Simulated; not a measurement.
# CH2ClGaS: single points with varied inputs

How do the results and run time of CH2ClGaS respond when the settings are drawn wide?

Computed with an electronic-structure code, Gaussian basis. Level: the settings change from run to run.

### Step 1. The relaxed structure

The structure was relaxed beforehand with PBE0-D4 in a triple-zeta def2 set.

6 atoms, charge 0, spin multiplicity 1.

Atoms are counted from 1 here; the program's logs count them from 0.

Bond lengths: Cl1–Ga2 2.271 Å, C3–S4 1.602 Å, C3–H5 1.089 Å, C3–H6 1.092 Å. Angles: S4–C3–H5 121.1°, S4–C3–H6 121.1°, H5–C3–H6 117.9°.

As a file:

```xyz
6

Cl    0.93195   -2.08161    0.66992
Ga   -0.08132   -2.22911   -1.35726
C    -0.15459    1.09266    0.26511
S    -0.79620    0.68468   -1.14471
H    -0.23125    2.11077    0.64380
H     0.37351    0.35872    0.87703
```

### Step 2. wB97X/aug-cc-pVTZ

Contents of in.yaml:

```yaml
crystal:
  periodic: [false, false, false]
  atoms:
    - {symbol: Cl, position_ang: [0.931953, -2.081609, 0.669925]}
    - {symbol: Ga, position_ang: [-0.081321, -2.229107, -1.357257]}
    - {symbol: C, position_ang: [-0.154585, 1.092657, 0.265112]}
    - {symbol: S, position_ang: [-0.796201, 0.684675, -1.144710]}
    - {symbol: H, position_ang: [-0.231254, 2.110768, 0.643800]}
    - {symbol: H, position_ang: [0.373509, 0.358716, 0.877030]}
basis:
  gaussian: {orbitals: aug-cc-pVTZ}
hamiltonian: {xc: {name: wB97X}}
```

On the command line:

```bash
$ dft run in.yaml --threads 2 --pin off --events-out ev --progress --plain --max-ram 4352MiB
```

Output:

```text
Functional definition: wB97X
  name "wB97X"
  cite "Chai & Head-Gordon, J. Chem. Phys. 128, 084106 (2008) doi:10.1063/1.2834918"
  cite "Becke, J. Chem. Phys. 107, 8554 (1997) doi:10.1063/1.475007"
  parameter omega = 0.3/bohr
  parameter cx = 0.157706
  parameter cx1 = 0.726479
  parameter cx2 = 1.04760
  parameter cx3 = -5.70635
  parameter cx4 = 13.2794
  parameter css1 = -4.33879
  parameter css2 = 18.2308
  parameter css3 = -31.7430
  parameter css4 = 17.2901
  parameter cos1 = 2.37031
  parameter cos2 = -11.3995
  parameter cos3 = 6.58405
  parameter cos4 = -3.78132
  # The coefficients of nought are those of the uniform gas.
  exchange = spin_sum(e_x_unif_sr(omega)*poly(b97_u_x, 1 - cx, cx1, cx2, cx3, cx4)) + cx*exact_x_sr(omega)
      + exact_x_lr(omega)
  correlation = spin_sum(e_c_pw_same_spin*poly(b97_u_same, 1, css1, css2, css3, css4))
      + integral(e_c_pw_opposite_spin*poly(b97_u_opposite, 1, cos1, cos2, cos3, cos4))
1491 factors; their error is unknown
407 factors; integrals over basis functions are off by at most 3.3e-5 eV
mean field evaluation 1: about -76807.6337 eV, gradient 2.7e1 eV
mean field evaluation 2: about -76808.2584 eV, gradient 2.4e1 eV
mean field evaluation 4: about -76809.5567 eV, gradient 1.4e0 eV
mean field evaluation 8: about -76809.5599 eV, gradient 3.6e-2 eV
mean field evaluation 16: about -76809.7304 eV, gradient 7.3e-5 eV
mean field -76809.73039174 eV, -2822.7055283911 hartree, gradient 2.1e-5 eV, S^2 0.000000; 0 other end points of the search recorded, 0 dependent functions left out
reference -76809.73034357 eV, -2822.7055266211 hartree; 36, 36 occupied and 215, 215 virtual orbitals, 1491 factors
Total energy: -76809.73034357 eV, -2822.7055266211 hartree
```

Wall time 15 s (2 threads of Intel Xeon Platinum 8223CL at 3.00GHz, shared host); peak memory 0.8 GiB.

### Step 3. rPW86-PBE/pcseg-2

Set apart from the defaults: charge -1, multiplicity 2.

Changes to in.yaml since step 2:

```diff
@@ -10,3 +10,6 @@
 basis:
-  gaussian: {orbitals: aug-cc-pVTZ}
-hamiltonian: {xc: {name: wB97X}}
+  gaussian: {orbitals: pcseg-2}
+total_charge: -1
+magnetization: {spin_polarized: true, initial_magnetization: 1}
+hamiltonian: {xc: {name: rPW86-PBE}}
+output: {forces: true}
```

Same command.

Output, cut to the lines that bear on the results:

```text
Functional definition: rPW86-PBE
  name "rPW86-PBE"
  cite "Murray, Lee & Langreth, J. Chem. Theory Comput. 5, 2754 (2009) doi:10.1021/ct900365q"
  cite "Perdew, Burke & Ernzerhof, Phys. Rev. Lett. 77, 3865 (1996) doi:10.1103/PhysRevLett.77.3865"
  parent pbe
[...]
1162 factors; their error is unknown
[...]
mean field -76855.32492088 eV, -2824.3810964322 hartree, gradient 4.9e-5 eV, S^2 0.753438; 2 other end points of the search recorded, 0 dependent functions left out
[...]
reference -76855.32502973 eV, -2824.3811004324 hartree; 37, 36 occupied and 132, 133 virtual orbitals, 1162 factors
Total energy: -76855.32502973 eV, -2824.3811004324 hartree
Atom 0 at     0.931953    -2.081609     0.669925 Å, force     0.464804    -0.211297     0.773297 eV/Å
Atom 1 at    -0.081321    -2.229107    -1.357257 Å, force    -0.543966     0.628094    -0.692788 eV/Å
Atom 2 at    -0.154585     1.092657     0.265112 Å, force     1.267596     0.835145     2.810970 eV/Å
Atom 3 at    -0.796201     0.684675    -1.144710 Å, force    -1.218031    -1.499681    -3.075215 eV/Å
Atom 4 at    -0.231254     2.110768     0.643800 Å, force     0.031728     0.077991     0.100879 eV/Å
Atom 5 at     0.373509     0.358716     0.877030 Å, force    -0.002131     0.169748     0.082857 eV/Å
Dipole moment:     0.060027    -0.464765    -0.141070 e Å
```

Run time: 11 s. Hardware: 2 threads of Intel Xeon Platinum 8223CL at 3.00GHz, shared host; peak memory 0.38 GiB.

Largest force 3.632 eV/Å, ⟨S²⟩ 0.753.

### Step 4. wB97/cc-pVDZ

Set apart from the defaults: charge -1, multiplicity 2, atoms shaken by 0.15 Å.

Contents of in.yaml:

```yaml
crystal:
  periodic: [false, false, false]
  atoms:
    - {symbol: Cl, position_ang: [1.035865, -2.090565, 0.436980]}
    - {symbol: Ga, position_ang: [-0.080920, -2.063735, -1.191956]}
    - {symbol: C, position_ang: [-0.096934, 1.155151, 0.274634]}
    - {symbol: S, position_ang: [-0.602676, 0.759157, -1.187473]}
    - {symbol: H, position_ang: [-0.233232, 2.219297, 1.033570]}
    - {symbol: H, position_ang: [0.170471, 0.183756, 0.993016]}
basis:
  gaussian: {orbitals: cc-pVDZ}
total_charge: -1
magnetization: {spin_polarized: true, initial_magnetization: 1}
hamiltonian: {xc: {name: wB97}}
output: {forces: true}
```

The command is unchanged.

Output, cut to the lines that bear on the results:

```text
Functional definition: wB97
  name "wB97"
  cite "Chai & Head-Gordon, J. Chem. Phys. 128, 084106 (2008) doi:10.1063/1.2834918"
  cite "Becke, J. Chem. Phys. 107, 8554 (1997) doi:10.1063/1.475007"
[...]
  # The coefficients of nought are those of the uniform gas.
[...]
      + integral(e_c_pw_opposite_spin*poly(b97_u_opposite, 1, cos1, cos2, cos3, cos4))
1189 factors; their error is unknown
322 factors; integrals over basis functions are off by at most 2.8e-5 eV
[...]
mean field -76808.74307996 eV, -2822.6692453526 hartree, gradient 7.6e-5 eV, S^2 0.757096; 0 other end points of the search recorded, 0 dependent functions left out
[...]
reference -76808.74307128 eV, -2822.6692450334 hartree; 37, 36 occupied and 50, 51 virtual orbitals, 1189 factors
Total energy: -76808.74307128 eV, -2822.6692450334 hartree
Atom 0 at     1.035865    -2.090565     0.436980 Å, force     3.249985    -0.151264     4.763113 eV/Å
Atom 1 at    -0.080920    -2.063735    -1.191956 Å, force    -3.394093     0.591133    -4.939339 eV/Å
Atom 2 at    -0.096934     1.155151     0.274634 Å, force     2.004002     0.777895     8.375894 eV/Å
Atom 3 at    -0.602676     0.759157    -1.187473 Å, force    -1.469870    -1.075159    -4.064093 eV/Å
Atom 4 at    -0.233232     2.219297     1.033570 Å, force     0.099326    -2.962672    -2.755136 eV/Å
Atom 5 at     0.170471     0.183756     0.993016 Å, force    -0.489350     2.820067    -1.380438 eV/Å
Dipole moment:     0.212869    -0.818336     0.125542 e Å
```

Run time: 7.5 s. Hardware: 2 threads of Intel Xeon Platinum 8223CL at 3.00GHz, shared host; peak memory 0.38 GiB.

Largest force 8.647 eV/Å, ⟨S²⟩ 0.757.

### Step 5. SPW92/aug-cc-pVTZ

Set apart from the defaults: atoms shaken by 0.15 Å.

Contents of in.yaml:

```yaml
crystal:
  periodic: [false, false, false]
  atoms:
    - {symbol: Cl, position_ang: [0.986222, -2.050464, 0.519552]}
    - {symbol: Ga, position_ang: [-0.281803, -2.069550, -1.315428]}
    - {symbol: C, position_ang: [-0.210322, 1.066315, 0.347880]}
    - {symbol: S, position_ang: [-0.690610, 0.520246, -1.144829]}
    - {symbol: H, position_ang: [-0.332970, 1.763826, 0.610858]}
    - {symbol: H, position_ang: [0.517357, 0.234381, 0.678449]}
basis:
  gaussian: {orbitals: aug-cc-pVTZ}
hamiltonian: {xc: {name: SPW92}}
```

The command is unchanged.

Output:

```text
Functional definition: SPW92
  name "SPW92"
  cite "Dirac, Proc. Camb. Phil. Soc. 26, 376 (1930) doi:10.1017/S0305004100016108"
  cite "Slater, Phys. Rev. 81, 385 (1951) doi:10.1103/PhysRev.81.385"
  cite "Perdew & Wang, Phys. Rev. B 45, 13244 (1992) doi:10.1103/PhysRevB.45.13244"
  exchange = slater_x
  correlation = pw_c
1443 factors; their error is unknown
mean field evaluation 1: about -76603.4634 eV, gradient 1.0e2 eV
mean field evaluation 2: about -76266.8867 eV, gradient 2.4e2 eV
mean field evaluation 4: about -76625.8914 eV, gradient 5.4e1 eV
mean field evaluation 8: about -76634.6174 eV, gradient 7.8e-1 eV
mean field evaluation 16: about -76634.5797 eV, gradient 1.7e-3 eV
mean field -76634.57974439 eV, -2816.2688608225 hartree, gradient 3.5e-5 eV, S^2 0.000000; 1 other end points of the search recorded, 0 dependent functions left out
reference -76634.57980216 eV, -2816.2688629456 hartree; 36, 36 occupied and 215, 215 virtual orbitals, 1443 factors
Total energy: -76634.57980216 eV, -2816.2688629456 hartree
```

Wall time 3.4 s (2 threads of Intel Xeon Platinum 8223CL at 3.00GHz, shared host); peak memory 0.39 GiB.

### Step 6. LC-wPBE/ANO-RCC-VTZP

Set apart from the defaults: atoms shaken by 0.08 Å, a grid of angular degree 23.

Contents of in.yaml:

```yaml
crystal:
  periodic: [false, false, false]
  atoms:
    - {symbol: Cl, position_ang: [1.078663, -2.209812, 0.528218]}
    - {symbol: Ga, position_ang: [-0.021811, -2.368000, -1.332368]}
    - {symbol: C, position_ang: [-0.204905, 1.124836, 0.206198]}
    - {symbol: S, position_ang: [-0.804518, 0.743702, -1.115407]}
    - {symbol: H, position_ang: [-0.191391, 2.209535, 0.649786]}
    - {symbol: H, position_ang: [0.368583, 0.221438, 0.827005]}
basis:
  gaussian: {orbitals: ANO-RCC-VTZP, final_grid: {core_spheres: 8, valence_spheres: 7, degree: 23}}
hamiltonian: {xc: {name: LC-wPBE}}
output: {forces: true}
```

Launched as before.

Output, cut to the lines that bear on the results:

```text
Functional definition: LC-wPBE
  name "LC-wPBE"
  cite "Vydrov & Scuseria, J. Chem. Phys. 125, 234109 (2006) doi:10.1063/1.2409292"
  cite "Heyd & Scuseria, J. Chem. Phys. 120, 7274 (2004) doi:10.1063/1.1668634"
  cite "Ernzerhof & Perdew, J. Chem. Phys. 109, 3313 (1998) doi:10.1063/1.476928"
  cite "Perdew, Burke & Ernzerhof, Phys. Rev. Lett. 77, 3865 (1996) doi:10.1103/PhysRevLett.77.3865"
  parent pbe
[...]
1426 factors; their error is unknown
398 factors; integrals over basis functions are off by at most 5.7e-5 eV
[...]
mean field -77380.55126060 eV, -2843.6828084054 hartree, gradient 6.2e-5 eV, S^2 0.000000; 0 other end points of the search recorded, 0 dependent functions left out
[...]
reference -77380.55126061 eV, -2843.6828084058 hartree; 36, 36 occupied and 133, 133 virtual orbitals, 1426 factors
Total energy: -77380.55126061 eV, -2843.6828084058 hartree
Relativity: scalar
Atom 0 at     1.078663    -2.209812     0.528218 Å, force     0.358979     0.122450     0.660650 eV/Å
Atom 1 at    -0.021811    -2.368000    -1.332368 Å, force    -0.420887    -0.037614    -0.704406 eV/Å
Atom 2 at    -0.204905     1.124836     0.206198 Å, force     3.813645     0.500913     6.706289 eV/Å
Atom 3 at    -0.804518     0.743702    -1.115407 Å, force    -2.285598    -1.130883    -4.746351 eV/Å
Atom 4 at    -0.191391     2.209535     0.649786 Å, force    -0.044306    -2.213581    -0.741826 eV/Å
Atom 5 at     0.368583     0.221438     0.827005 Å, force    -1.421833     2.758715    -1.174354 eV/Å
Dipole moment:    -0.154454     0.293969    -0.087706 e Å
```

It took 12 s on 2 threads of Intel Xeon Platinum 8223CL at 3.00GHz, shared host; peak memory 0.47 GiB.

Largest force 7.731 eV/Å, dipole 1.65 D.

### Step 7. CAM-B3LYP/ANO-RCC-VTZP

Set apart from the defaults: multiplicity 3, atoms shaken by 0.03 Å, D3(BJ) dispersion, the search for lower states set to off.

Contents of in.yaml:

```yaml
crystal:
  periodic: [false, false, false]
  atoms:
    - {symbol: Cl, position_ang: [0.917502, -2.084787, 0.650240]}
    - {symbol: Ga, position_ang: [-0.074245, -2.252810, -1.390292]}
    - {symbol: C, position_ang: [-0.146476, 1.072478, 0.269002]}
    - {symbol: S, position_ang: [-0.736223, 0.680962, -1.165713]}
    - {symbol: H, position_ang: [-0.209954, 2.102161, 0.668870]}
    - {symbol: H, position_ang: [0.324543, 0.309506, 0.908351]}
basis:
  gaussian: {orbitals: ANO-RCC-VTZP}
magnetization: {spin_polarized: true, initial_magnetization: 2}
hamiltonian: {xc: {name: CAM-B3LYP}, dispersion: d3bj}
scf: {lower_state_search: off}
```

Same command.

Output, cut to the lines that bear on the results:

```text
Functional definition: CAM-B3LYP
  name "CAM-B3LYP"
  cite "Yanai, Tew & Handy, Chem. Phys. Lett. 393, 51 (2004) doi:10.1016/j.cplett.2004.06.011"
  cite "Iikura, Tsuneda, Yanai & Hirao, J. Chem. Phys. 115, 3540 (2001) doi:10.1063/1.1383587"
  cite "Becke, Phys. Rev. A 38, 3098 (1988) doi:10.1103/PhysRevA.38.3098"
  cite "Lee, Yang & Parr, Phys. Rev. B 37, 785 (1988) doi:10.1103/PhysRevB.37.785"
  cite "Vosko, Wilk & Nusair, Can. J. Phys. 58, 1200 (1980) doi:10.1139/p80-159"
[...]
  # Exact exchange under (alpha + beta erf(omega r))/r, Becke's under what is left of 1/r.
[...]
1509 factors; their error is unknown
330 factors; integrals over basis functions are off by at most 4.9e-5 eV
[...]
mean field -77396.70305451 eV, -2844.2763758838 hartree, gradient 7.6e-6 eV, S^2 2.015117; 0 other end points of the search recorded, 0 dependent functions left out
reference -77396.70318736 eV, -2844.2763807657 hartree; 37, 35 occupied and 132, 134 virtual orbitals, 1509 factors
Total energy: -77396.88133222 eV, -2844.2829274688 hartree
Relativity: scalar
Checks for a lower state left out: stability, starts, cluster_reference, orbital_swaps, neighbouring_geometries, increment
```

Wall time 14 s (2 threads of Intel Xeon Platinum 8223CL at 3.00GHz, shared host); peak memory 0.84 GiB.

⟨S²⟩ 2.015.

### Step 8. HSE06/def2-mTZVP

This run has coordinates scaled by 1.05, density fitting with cc-pVTZ-jkfit, D4 dispersion, relativity set to scalar, the search for lower states set to off.

Contents of in.yaml:

```yaml
crystal:
  periodic: [false, false, false]
  atoms:
    - {symbol: Cl, position_ang: [0.978551, -2.185690, 0.703421]}
    - {symbol: Ga, position_ang: [-0.085387, -2.340563, -1.425120]}
    - {symbol: C, position_ang: [-0.162314, 1.147289, 0.278368]}
    - {symbol: S, position_ang: [-0.836012, 0.718909, -1.201946]}
    - {symbol: H, position_ang: [-0.242817, 2.216307, 0.675990]}
    - {symbol: H, position_ang: [0.392184, 0.376652, 0.920881]}
basis:
  gaussian: {orbitals: def2-mTZVP, fitting: {mean_field: cc-pVTZ-jkfit}}
hamiltonian: {xc: {name: HSE06}, dispersion: d4, pseudopotentials: {relativity: scalar}}
scf: {lower_state_search: off}
```

Launched as before.

Output, cut to the lines that bear on the results:

```text
Functional definition: HSE06
  name "HSE06"
  cite "Heyd, Scuseria & Ernzerhof, J. Chem. Phys. 118, 8207 (2003) doi:10.1063/1.1564060"
  cite "Krukau, Vydrov, Izmaylov & Scuseria, J. Chem. Phys. 125, 224106 (2006) doi:10.1063/1.2404663"
  cite "Heyd & Scuseria, J. Chem. Phys. 120, 7274 (2004) doi:10.1063/1.1668634"
  cite "Ernzerhof & Perdew, J. Chem. Phys. 109, 3313 (1998) doi:10.1063/1.476928"
  cite "Perdew, Burke & Ernzerhof, Phys. Rev. Lett. 77, 3865 (1996) doi:10.1103/PhysRevLett.77.3865"
  parent pbe
[...]
  # The whole range is PBE's own exchange, as in plane waves. The composition of these papers is wPBEh.
[...]
588 factors; integrals over basis functions are off by at most 1.5e-1 eV
588 factors; integrals over basis functions are off by at most 1.8e-7 eV
[...]
mean field -77261.23775986 eV, -2839.2981181271 hartree, gradient 1.4e-6 eV, S^2 0.000000; 0 other end points of the search recorded, 0 dependent functions left out
reference -77261.23779745 eV, -2839.2981195083 hartree; 36, 36 occupied and 69, 69 virtual orbitals, 588 factors
Total energy: -77261.38915068 eV, -2839.3036816370 hartree
Relativity: scalar
Checks for a lower state left out: stability, starts, cluster_reference, orbital_swaps, neighbouring_geometries, increment
```

Run time: 1.2 s. Hardware: 2 threads of Intel Xeon Platinum 8223CL at 3.00GHz, shared host; peak memory 0.38 GiB.

### Step 9. B3LYP/aug-cc-pVTZ

Set apart from the defaults: atoms shaken by 0.15 Å, D3(BJ) with three-body dispersion.

Contents of in.yaml:

```yaml
crystal:
  periodic: [false, false, false]
  atoms:
    - {symbol: Cl, position_ang: [0.879147, -2.092342, 0.896932]}
    - {symbol: Ga, position_ang: [-0.033703, -2.713683, -1.316111]}
    - {symbol: C, position_ang: [-0.127978, 1.348232, -0.064338]}
    - {symbol: S, position_ang: [-0.829343, 0.750623, -1.193992]}
    - {symbol: H, position_ang: [-0.123360, 2.178594, 0.448019]}
    - {symbol: H, position_ang: [0.365318, 0.647403, 0.797278]}
basis:
  gaussian: {orbitals: aug-cc-pVTZ}
hamiltonian: {xc: {name: B3LYP}, dispersion: d3bjatm}
output: {forces: true}
```

The command is unchanged.

Output, cut to the lines that bear on the results:

```text
Functional definition: B3LYP
  name "B3LYP"
  cite "Stephens, Devlin, Chabalowski & Frisch, J. Phys. Chem. 98, 11623 (1994) doi:10.1021/j100096a001"
  cite "Becke, Phys. Rev. A 38, 3098 (1988) doi:10.1103/PhysRevA.38.3098"
  cite "Lee, Yang & Parr, Phys. Rev. B 37, 785 (1988) doi:10.1103/PhysRevB.37.785"
  cite "Vosko, Wilk & Nusair, Can. J. Phys. 58, 1200 (1980) doi:10.1139/p80-159"
[...]
1512 factors; their error is unknown
[...]
mean field -76809.83910002 eV, -2822.7095233467 hartree, gradient 6.3e-5 eV, S^2 0.000000; 0 other end points of the search recorded, 0 dependent functions left out
[...]
reference -76809.83938384 eV, -2822.7095337770 hartree; 36, 36 occupied and 215, 215 virtual orbitals, 1512 factors
Total energy: -76810.15622768 eV, -2822.7211775733 hartree
Atom 0 at     0.879147    -2.092342     0.896932 Å, force    -0.450384    -0.307507    -1.094158 eV/Å
Atom 1 at    -0.033703    -2.713683    -1.316111 Å, force     0.424041     0.573195     1.177753 eV/Å
Atom 2 at    -0.127978     1.348232    -0.064338 Å, force     4.958122    -3.263920     8.320086 eV/Å
Atom 3 at    -0.829343     0.750623    -1.193992 Å, force    -4.191749    -3.165965    -7.521293 eV/Å
Atom 4 at    -0.123360     2.178594     0.448019 Å, force    -0.329610     5.442205     1.227784 eV/Å
Atom 5 at     0.365318     0.647403     0.797278 Å, force    -0.410420     0.721992    -2.110171 eV/Å
Dipole moment:    -0.248581     0.100894    -0.499993 e Å
```

Run time: 12 s. Hardware: 2 threads of Intel Xeon Platinum 8223CL at 3.00GHz, shared host; peak memory 0.87 GiB.

Largest force 10.221 eV/Å, dipole 2.73 D.

### Step 10. B3LYP5/ANO-RCC-VTZP

Options: multiplicity 3, a grid of angular degree 11, high accuracy.

Contents of in.yaml:

```yaml
crystal:
  periodic: [false, false, false]
  atoms:
    - {symbol: Cl, position_ang: [0.931953, -2.081609, 0.669925]}
    - {symbol: Ga, position_ang: [-0.081321, -2.229107, -1.357257]}
    - {symbol: C, position_ang: [-0.154585, 1.092657, 0.265112]}
    - {symbol: S, position_ang: [-0.796201, 0.684675, -1.144710]}
    - {symbol: H, position_ang: [-0.231254, 2.110768, 0.643800]}
    - {symbol: H, position_ang: [0.373509, 0.358716, 0.877030]}
basis:
  gaussian: {orbitals: ANO-RCC-VTZP, final_grid: {core_spheres: 5, valence_spheres: 4, degree: 11}}
magnetization: {spin_polarized: true, initial_magnetization: 2}
hamiltonian: {xc: {name: B3LYP5}}
accuracy: high
output: {forces: true}
```

The command is unchanged.

Output, cut to the lines that bear on the results:

```text
Functional definition: B3LYP5
  name "B3LYP5"
  cite "Stephens, Devlin, Chabalowski & Frisch, J. Phys. Chem. 98, 11623 (1994) doi:10.1021/j100096a001"
  cite "Becke, Phys. Rev. A 38, 3098 (1988) doi:10.1103/PhysRevA.38.3098"
  cite "Lee, Yang & Parr, Phys. Rev. B 37, 785 (1988) doi:10.1103/PhysRevB.37.785"
  cite "Vosko, Wilk & Nusair, Can. J. Phys. 58, 1200 (1980) doi:10.1139/p80-159"
[...]
3022 factors; integrals over basis functions are off by at most 4.2e-9 eV
[...]
mean field -77387.97261256 eV, -2843.9555380598 hartree, gradient 5.9e-8 eV, S^2 2.011720; 2 other end points of the search recorded, 0 dependent functions left out
[...]
reference -77387.97264988 eV, -2843.9555394312 hartree; 37, 35 occupied and 132, 134 virtual orbitals, 3022 factors
Total energy: -77387.97264988 eV, -2843.9555394312 hartree
Relativity: scalar
Atom 0 at     0.931953    -2.081609     0.669925 Å, force     0.107195    -0.317797     0.029367 eV/Å
Atom 1 at    -0.081321    -2.229107    -1.357257 Å, force    -0.026389     0.313394     0.125790 eV/Å
Atom 2 at    -0.154585     1.092657     0.265112 Å, force     1.277605     0.714116     2.752069 eV/Å
Atom 3 at    -0.796201     0.684675    -1.144710 Å, force    -1.136582    -0.862590    -2.579760 eV/Å
Atom 4 at    -0.231254     2.110768     0.643800 Å, force     0.001119    -0.105863    -0.048244 eV/Å
Atom 5 at     0.373509     0.358716     0.877030 Å, force    -0.222948     0.258739    -0.279222 eV/Å
Dipole moment:    -0.202459    -0.019487    -0.404883 e Å
```

It took 4.4 min on 2 threads of Intel Xeon Platinum 8223CL at 3.00GHz, shared host; peak memory 1.3 GiB.

Largest force 3.117 eV/Å, dipole 2.18 D, ⟨S²⟩ 2.012.

### Step 11. All runs side by side

```csv
level,charge,multiplicity,geometry,functions,energy (eV),time
wB97X/aug-cc-pVTZ,0,1,relaxed,251,-76809.730,15 s
rPW86-PBE/pcseg-2,-1,2,relaxed,169,-76855.325,11 s
wB97/cc-pVDZ,-1,2,shaken,87,-76808.743,7.5 s
SPW92/aug-cc-pVTZ,0,1,shaken,251,-76634.580,3.4 s
LC-wPBE/ANO-RCC-VTZP,0,1,shaken,169,-77380.551,12 s
CAM-B3LYP/ANO-RCC-VTZP,0,3,shaken,169,-77396.881,14 s
HSE06/def2-mTZVP,0,1,scaled,105,-77261.389,1.2 s
B3LYP/aug-cc-pVTZ,0,1,shaken,251,-76810.156,12 s
B3LYP5/ANO-RCC-VTZP,0,3,relaxed,169,-77387.973,4.4 min
```

### Step 12. Results

```
quantity                         value
    runs                             9
quickest       HSE06/def2-mTZVP, 1.2 s
 slowest  B3LYP5/ANO-RCC-VTZP, 4.4 min
```

The runs differ in state or geometry as well as level, so their energies can't be set against each other. B3LYP5/ANO-RCC-VTZP took 220 times as long as HSE06/def2-mTZVP. The jobs differ in tasks and options as well as level.
